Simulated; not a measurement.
# Ba2RuN2: band gap under strain, part 2 of 3

Plane waves, PAW. The steps go on from the part before.

**4. No strain: HSE06**

The input, input.yaml:

```yaml
crystal:
  lattice:
    - [-2.0836869675, 2.0836869675, 6.5378294921]
    - [2.0836869675, -2.0836869675, 6.5378294921]
    - [2.0836869675, 2.0836869675, -6.5378294921]
  atoms:
    - { symbol: Ba, position: [0.1387171371, 0.1387171371, 0.0] }
    - { symbol: Ba, position: [0.8612828629, 0.8612828629, 0.0] }
    - { symbol: Ru, position: [0.5, 0.5, 0.0] }
    - { symbol: "N", position: [0.6382847496, 0.6382847496, 0.0] }
    - { symbol: "N", position: [0.3617152504, 0.3617152504, 0.0] }
kpoints:
  mp_grid: { grid: [6, 6, 6] }
  band_path:
    path:
      - [0.0, 0.0, 0.0]
      - [0.0, 0.0, 0.5]
      - [0.25, 0.25, 0.25]
      - [0.0, 0.5, 0.0]
      - [0.5, 0.5, -0.5]
      - [0.2753943897, 0.7246056103, -0.2753943897]
      - [-0.2753943897, 0.2753943897, 0.2753943897]
      - [-0.0507887794, 0.0507887794, 0.5]
      - [0.5, 0.5, -0.0507887794]
      - [-0.133626, -0.09196, -0.387207]
    npoints: 1
hamiltonian:
  xc: hse06
scf:
  occupations: { method: fermi_dirac, width: 0.02 }
  n_extra_bands: 5
output:
  forces: true
  stress: true
  eigenvalues: true
  write_density: true
  write_potential: true
  elf: true
  volumetric_format: npy
```

Run with:

```console
dft run input.yaml --threads 4 --pin off --max-ram 4608MiB --backend cpu --events-out ev --progress --plain --runs-dir out
```

Output (excerpt; [...] marks lines left out):

```text
Warning: output.stress: scf.convergence.dr2_threshold = 1e-7 eV (the SCF's general default) is looser than the 5e-10 eV advised for a printed stress (1e-10 eV for each atom of the cell: 5). What an SCF threshold leaves in a stress goes as its square root, and in the free energy as the [...]
Warning: output.stress: scf.exx.energy_threshold = 1e-6 eV is looser than the 5e-8 eV advised for a stress under a hybrid functional (1e-8 eV for each atom of the cell: 5). Every SCF of the exchange loop can meet its threshold on dr2 while the loop round them stops early: no threshold on [...]
Warning: RAYON_NUM_THREADS=4 ignored (pool sized by the plan → 4); use --threads N
[...]
Free energy (F): -18558.903973 eV
Frozen-core exchange: fock
[...]
E sigma→0 (E₀):  -18558.903970 eV
Entropy (-TS):   -0.000007 eV (-0.001 meV/atom)
Fermi energy:    10.360577 eV
[...]
--- Forces (eV/Å), atoms counted from 1 ---
  atom   1  Ba    -0.00000000     0.00000000     0.08389283
  atom   2  Ba     0.00000000     0.00000000    -0.08389283
  atom   3  Ru     0.00000000    -0.00000000     0.00000000
  atom   4  N     -0.00000000    -0.00000000    -0.43677420
  atom   5  N      0.00000000     0.00000000     0.43677420
[...]
--- Stress (GPa, compression-positive) ---
       -0.011524       0.000000       0.000000
        0.000000      -0.011524       0.000000
        0.000000       0.000000      -2.323434
  P = ⅓ Tr σ = -0.7822 GPa (-7.822 kbar)
--- Band table (eV; the first three rows and the last of 30) ---
[... band rows left out ...]
[...]
```

Run time: 5.3 min. Hardware: 4 threads of Arm Neoverse V1, shared host; peak memory 3.9 GiB.

The HSE06 gap is 0.29 eV and indirect (P to X), with 0.31 eV as the least direct one.

**5. +5.2 % equal strain in all directions: PBE**

Space group I4/mmm (No. 139), tetragonal; conventional cell a = 4.386 Å, c = 13.762 Å, 26.48 Å³ an atom. Near Ba stand 5 N at 3.10–3.19 Å; near Ru stand 2 N at 1.82 Å; near N stand 1 Ru at 1.82 Å.

The input, input.yaml:

```yaml
crystal:
  lattice:
    - [-2.1930805333, 2.1930805333, 6.8810655404]
    - [2.1930805333, -2.1930805333, 6.8810655404]
    - [2.1930805333, 2.1930805333, -6.8810655404]
  atoms:
    - { symbol: Ba, position: [0.1361112161, 0.1361112161, 0.0] }
    - { symbol: Ba, position: [0.8638887839, 0.8638887839, 0.0] }
    - { symbol: Ru, position: [0.5, 0.5, 0.0] }
    - { symbol: "N", position: [0.6320578784, 0.6320578784, 0.0] }
    - { symbol: "N", position: [0.3679421216, 0.3679421216, 0.0] }
kpoints:
  mp_grid: { grid: [8, 8, 8] }
  band_path:
    path:
      - [0.0, 0.0, 0.0]
      - [0.0, 0.0, 0.5]
      - [0.25, 0.25, 0.25]
      - [0.0, 0.5, 0.0]
      - [0.5, 0.5, -0.5]
      - [0.2753943897, 0.7246056103, -0.2753943897]
      - [-0.2753943897, 0.2753943897, 0.2753943897]
      - [-0.0507887794, 0.0507887794, 0.5]
      - [0.5, 0.5, -0.0507887794]
    npoints: 1
hamiltonian:
  xc: pbe
scf:
  occupations: { method: fermi_dirac, width: 0.02 }
  n_extra_bands: 5
output:
  forces: true
  stress: true
  eigenvalues: true
```

Run with:

```console
dft run input.yaml --threads 4 --pin off --max-ram 4608MiB --backend cpu --events-out ev --progress --plain --runs-dir out
```

Output:

```text
Warning: RAYON_NUM_THREADS=4 ignored (pool sized by the plan → 4); use --threads N
basis.fft_grid_basis auto: the FFT boxes are laid along the combinations [[1, 0, 1], [0, 1, 1], [0, 0, 1]] of the cell's own vectors, 4.386, 4.386 and 7.548 Å long. The dense box has 30×30×54 points. Along the cell's own vectors, as sized, it would have 54×54×54, 3.24 times as many. Of the 16 symmetry operations that the crystal satisfies within crystal.symmetry.tolerance (time reversal apart; of a slab, those that keep its plane) the dense box along the cell's own vectors carries 16, and the one as laid loses 12 of those. basis.fft_grid_basis: typed keeps the cell's own vectors: state it where this run's energies or levels are differenced outside the engine with another run's, or held beside a run that keeps those vectors.
scf.n_extra_bands = 5 over 23 filled bands (N_el = 46.0): the run solves 28 bands
[... 10 set-up lines as earlier in the session ...]
Crystal: 5 atoms, lattice volume = 132.381 Å³
Basis set: ecut = 420 eV, 2623 PW (Γ), FFT grids on a1+a3, a2+a3, a3, exchange–correlation on 60×60×108 points (8 copies of the dense FFT grid, shifted against one another)
Bands: 28, of which v1, the nominal top of the filled ones, is band 23 counted from 1 (22 counted from 0)
[... 1 set-up line as earlier in the session ...]
Space group: I4/mmm (ITA 139), of the structure as read, at distance tolerance 5.1e-5 Å
k-points: 59 of 512
[... 10 set-up lines as earlier in the session ...]
SCF iter   1: F=—  HF=-18547.399545 eV  |F-HF|=—  |Δ(HF+E_count)|=         —  Δρ=6.50e-3  dr2=7.44e-2  ethr=1.77e-3  ⟨swp⟩=7.4  Hψ=8012  notcnv=0
preconditioner: auto → Resta (q_TF=auto, 2.288 Å⁻¹)  ε∞=5.1  [insulator: Δε(μ)=0.121 eV  Ē_g=9.331 eV  σ=0.020 eV  W_gap=0.90  n_scr=32 (ndim 8)  ℏωp=18.8 eV  f_vac=0.010  D(μ)=0.08/eV (n_scr^D=0)  ε∞_Penn≈5.1]
SCF iter   2: F=—  HF=-18547.393433 eV  |F-HF|=—  |Δ(HF+E_count)|=   6.11e-3  Δρ=4.88e-3  dr2=2.64e-2  ethr=1.62e-4  ⟨swp⟩=2.7  Hψ=2796  notcnv=0  defer=40
SCF iter   3: F=—  HF=-18547.393651 eV  |F-HF|=—  |Δ(HF+E_count)|=   2.18e-4  Δρ=3.62e-3  dr2=3.72e-2  ethr=5.74e-5  ⟨swp⟩=2.2  Hψ=3223  notcnv=0  defer=40
SCF iter   4: F=—  HF=-18547.389945 eV  |F-HF|=—  |Δ(HF+E_count)|=   3.71e-3  Δρ=6.82e-4  dr2=5.64e-4  ethr=5.74e-5  ⟨swp⟩=2.3  Hψ=2416  notcnv=0  defer=40
SCF iter   5: F=—  HF=-18547.390098 eV  |F-HF|=—  |Δ(HF+E_count)|=   1.53e-4  Δρ=3.06e-4  dr2=1.74e-4  ethr=1.23e-6  ⟨swp⟩=2.3  Hψ=3046  notcnv=0  defer=40
SCF iter   6: F=—  HF=-18547.390139 eV  |F-HF|=—  |Δ(HF+E_count)|=   4.03e-5  Δρ=1.08e-4  dr2=1.61e-5  ethr=3.79e-7  ⟨swp⟩=2.0  Hψ=2238  notcnv=0  defer=40
SCF iter   7: F=—  HF=-18547.390252 eV  |F-HF|=—  |Δ(HF+E_count)|=   1.13e-4  Δρ=2.85e-5  dr2=1.71e-6  ethr=3.49e-8  ⟨swp⟩=2.5  Hψ=2881  notcnv=0  defer=40
SCF iter   8: F=—  HF=-18547.390254 eV  |F-HF|=—  |Δ(HF+E_count)|=   1.63e-6  Δρ=1.15e-5  dr2=3.89e-7  ethr=3.72e-9  ⟨swp⟩=2.0  Hψ=2562  notcnv=0  defer=40
SCF iter   9: F=-18547.390254 eV  HF=-18547.390254 eV  |F-HF|=7.39e-10  |Δ(HF+E_count)|=   1.08e-7  Δρ=1.68e-6  dr2=9.00e-9  ethr=2.17e-10  ⟨swp⟩=9.0  Hψ=8250  notcnv=0
SCF 1 converged in 9 iterations: F = -18547.390254 eV  dr2 = 9.00e-9
NSCF: frozen V_eff on 9 k-points
SCF converged after 9 iterations
Free energy (F): -18547.390254 eV
Harris-Foulkes:  -18547.390254 eV  (|F-HF|=7.39e-10)
Internal energy: -18547.389812 eV  (E = F + TS)
E sigma→0 (E₀):  -18547.390033 eV
Entropy (-TS):   -0.000441 eV (-0.088 meV/atom)
Fermi energy:    8.771981 eV
--- Per-component energies (eV) ---
  E_band       = -375.192465
  E_kinetic    = 1097.225136
  E_local      = -3854.109602  (includes V_loc(G=0)·N_el)
  E_nonlocal   = 547.760296
  E_hartree    = 1409.994020
  E_xc         = -642.630434
  E_vxc        = -657.187188  (∫ρ·V_xc dr)
  E_paw        = -14164.714003  (= ΣΔE_a)
  E_vpaw       = -328.864375  (= ΣTr[D̂ρ^β])
  E_aug_tail   = 0.000024  (compensation charges beyond the density's cutoff)
  E_ewald      = -2940.915249
  E_smearing   = -0.000441  (= −TS)
  E_closure    = 0.000000  (closes the sum)
  Σ components = -18547.390254   (vs F -18547.390254, Δ=0.00e0)
--- Forces (eV/Å), atoms counted from 1 ---
  atom   1  Ba    -0.00000000     0.00000000    -0.02932872
  atom   2  Ba     0.00000000     0.00000000     0.02932872
  atom   3  Ru    -0.00000000    -0.00000000     0.00000000
  atom   4  N      0.00000000     0.00000000     0.20151413
  atom   5  N     -0.00000000    -0.00000000    -0.20151413
  max |Σ_I F_I| component: 1.11e-16 eV/Å
--- Stress (GPa, compression-positive) ---
       -5.736858       0.000000       0.000000
        0.000000      -5.736858       0.000000
        0.000000       0.000000      -4.581125
  P = ⅓ Tr σ = -5.3516 GPa (-53.516 kbar)
--- Band table (eV; the first three rows and the last of 59) ---
  k-point 0: bands = ["-64.0501", "-34.9849", "-33.5971", "-33.5971", "-19.5289", "-19.4406", "-5.4813", "-5.1042", "-4.5723", "-4.5723", "-4.5706", "-4.5267", "-4.5267", "-3.9245", "3.7602", "4.7612", "4.7612", "6.7949", "6.7949", "7.0375", "7.0759", "7.1647", "7.6942", "9.7138", "9.8500", "9.8500", "10.4169", "11.1089"]
  k-point 1: bands = ["-64.0501", "-34.9849", "-33.5973", "-33.5973", "-19.5206", "-19.4378", "-5.6343", "-5.0995", "-4.9220", "-4.6180", "-4.5648", "-4.3941", "-4.3533", "-3.7143", "3.8129", "4.5422", "4.7386", "6.2690", "6.6454", "7.1300", "7.2347", "7.3226", "7.6472", "9.4699", "9.7329", "10.2368", "10.4602", "11.3524"]
  k-point 2: bands = ["-64.0501", "-34.9848", "-33.5977", "-33.5977", "-19.5009", "-19.4313", "-5.7821", "-5.0978", "-5.0340", "-4.7260", "-4.6551", "-4.3948", "-4.2894", "-3.5451", "3.9207", "4.3184", "4.7111", "5.9156", "6.5578", "7.0904", "7.3579", "7.6175", "7.6718", "9.2600", "9.7549", "10.4204", "11.0441", "11.5535"]
  k-point 58: bands = ["-64.0501", "-34.9848", "-33.5971", "-33.5971", "-19.4945", "-19.4756", "-5.5224", "-4.8019", "-4.7755", "-4.6266", "-4.6266", "-4.4699", "-4.4699", "-4.0057", "3.9950", "4.7302", "4.7302", "6.6978", "6.8192", "6.8192", "6.8397", "7.0304", "7.6981", "10.0981", "10.2148", "10.2148", "10.6988", "10.7758"]
```

Run time: 4.5 s. Hardware: 4 threads of Arm Neoverse V1, shared host; peak memory 0.54 GiB.

PBE gives an indirect gap of 0.05 eV, from P to X; the least direct gap is 0.07 eV.

Band energies at the special points (eV, zero at the top of v, the last band that the electrons fill by count):

| point | v−1 | v | c | c+1 |
| --- | --- | --- | --- | --- |
| Γ | -1.57 | -1.04 | 0.98 | 1.11 |
| X | -0.58 | -0.01 | 0.05 | 0.30 |
| P | -0.58 | 0.00 | 0.14 | 0.14 |
| N | -1.21 | -0.50 | 0.61 | 1.03 |
| M | -1.71 | -1.04 | 1.36 | 1.48 |
| S | -1.20 | -0.54 | 0.61 | 1.06 |

**6. +5.2 % equal strain in all directions: r2SCAN**

Edit input.yaml of step 5 so:

```diff
@@ -26,3 +26,3 @@
 hamiltonian:
-  xc: pbe
+  xc: r2scan
 scf:
```

Run with:

```console
dft run input.yaml --threads 4 --pin off --max-ram 4608MiB --backend cpu --events-out ev --progress --plain --runs-dir out
```

Output (excerpt; [...] marks lines left out):

```text
Warning: RAYON_NUM_THREADS=4 ignored (pool sized by the plan → 4); use --threads N
[...]
scf.n_extra_bands = 5 over 23 filled bands (N_el = 46.0): the run solves 28 bands
[...]
[... 3 set-up lines as earlier in the session ...]
[...]
  atom   2  Ba     0.00000000     0.00000000    -0.00038968
  atom   3  Ru    -0.00000000    -0.00000000    -0.00000000
  atom   4  N      0.00000000     0.00000000    -0.00078655
  atom   5  N      0.00000000    -0.00000000     0.00078655
[...]
--- Stress (GPa, compression-positive) ---
       -6.525177       0.000000       0.000000
        0.000000      -6.525177       0.000000
        0.000000       0.000000      -6.251132
  P = ⅓ Tr σ = -6.4338 GPa (-64.338 kbar)
--- Band table (eV; the first three rows and the last of 59) ---
[... band rows left out ...]
[...]
```

Run time: 11 s. Hardware: 4 threads of Arm Neoverse V1, shared host; peak memory 0.79 GiB.

Gap with r2SCAN: 0.27 eV, valence top at P, conduction bottom at X. Least direct gap: 0.28 eV.

Stress along x, y, z: -6.53, -6.53, -6.25 GPa (compression positive).

**7. +5.2 % equal strain in all directions: HSE06**

Edit input.yaml of step 6 so:

```diff
@@ -12,3 +12,3 @@
 kpoints:
-  mp_grid: { grid: [8, 8, 8] }
+  mp_grid: { grid: [6, 6, 6] }
   band_path:
@@ -26,3 +26,3 @@
 hamiltonian:
-  xc: r2scan
+  xc: hse06
 scf:
```

Run with:

```console
dft run input.yaml --threads 4 --pin off --max-ram 4608MiB --backend cpu --events-out ev --progress --plain --runs-dir out
```

Output (excerpt; [...] marks lines left out):

```text
Warning: output.stress: scf.convergence.dr2_threshold = 1e-7 eV (the SCF's general default) is looser than the 5e-10 eV advised for a printed stress (1e-10 eV for each atom of the cell: 5). What an SCF threshold leaves in a stress goes as its square root, and in the free energy as the [...]
Warning: output.stress: scf.exx.energy_threshold = 1e-6 eV is looser than the 5e-8 eV advised for a stress under a hybrid functional (1e-8 eV for each atom of the cell: 5). Every SCF of the exchange loop can meet its threshold on dr2 while the loop round them stops early: no threshold on [...]
Warning: RAYON_NUM_THREADS=4 ignored (pool sized by the plan → 4); use --threads N
[...]
Free energy (F): -18558.452795 eV
Frozen-core exchange: fock
[...]
E sigma→0 (E₀):  -18558.452794 eV
Entropy (-TS):   -0.000000 eV (-0.000 meV/atom)
Fermi energy:    8.726838 eV
[...]
--- Forces (eV/Å), atoms counted from 1 ---
  atom   1  Ba     0.00000000    -0.00000000     0.06316274
  atom   2  Ba     0.00000000    -0.00000000    -0.06316274
  atom   3  Ru     0.00000000     0.00000000     0.00000000
  atom   4  N      0.00000000    -0.00000000    -0.41093828
  atom   5  N      0.00000000     0.00000000     0.41093828
[...]
--- Stress (GPa, compression-positive) ---
       -6.455193      -0.000000      -0.000000
       -0.000000      -6.455193       0.000000
        0.000000      -0.000000      -7.979962
  P = ⅓ Tr σ = -6.9634 GPa (-69.634 kbar)
--- Band table (eV; the first three rows and the last of 30) ---
[... band rows left out ...]
[...]
```

Run time: 5.6 min. Hardware: 4 threads of Arm Neoverse V1, shared host; peak memory 3.8 GiB.

The HSE06 gap is 0.48 eV and indirect (P to X), with 0.50 eV as the least direct one.

[end of part 2 of 3]
